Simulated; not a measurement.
LuPd: convergence with ecutfock ratio

Input of the first run (ecutfock ratio 1); the others differ in this setting and in those tied to it:

input.yaml

```yaml
crystal:
  lattice:
    - [3.415, 0.0, 0.0]
    - [0.0, 3.415, 0.0]
    - [0.0, 0.0, 3.415]
  atoms:
    - { symbol: Lu, position: [0.0, 0.0, 0.0] }
    - { symbol: Pd, position: [0.5, 0.5, 0.5] }
hamiltonian:
  xc: pbe0
  pseudopotentials: { kind: paw, source: jth }
kpoints:
  mp_grid: { grid: [4, 4, 4] }
scf:
  occupations: { method: fermi_dirac, width: 0.1 }
  exx: { ecutfock_ratio: 1 }
output:
  forces: true
  stress: true
  eigenvalues: true
```

Potentials or basis: JTH PAW.

Run with:

```bash
$ dft run input.yaml --threads 2 --pin off --max-ram 5632MiB --backend cpu --events-out ev --progress --plain --runs-dir out
```

Hardware: 2 threads of AMD EPYC 9R45 96-Core Processor (Zen 5) (shared host).

| ecutfock ratio | energy less the tightest run, at zero smearing (meV/atom) | SCF cycles | CPU time (s) | peak memory (GiB) |
| --- | --- | --- | --- | --- |
| 1 | 0.00 | 30 | 38 | 2.6 |
| 2 | 0.00 | 30 | 47 | 2.9 |
| 3 | 0.00 | 31 | 52 | 3.1 |
| 4 | 0.00 | 30 | 55 | 3.3 |

Against the tightest run, the energy stays within 1 meV/atom from 1 on. The tightest run that finished is the yardstick and may itself not be fully converged.

Caveat, for the tightest run too: the k mesh is coarse (spacing up to 0.46 Å⁻¹), so the values aren't converged, least of all with exact exchange. The run has no spin-orbit coupling, so splittings on Lu are missing.
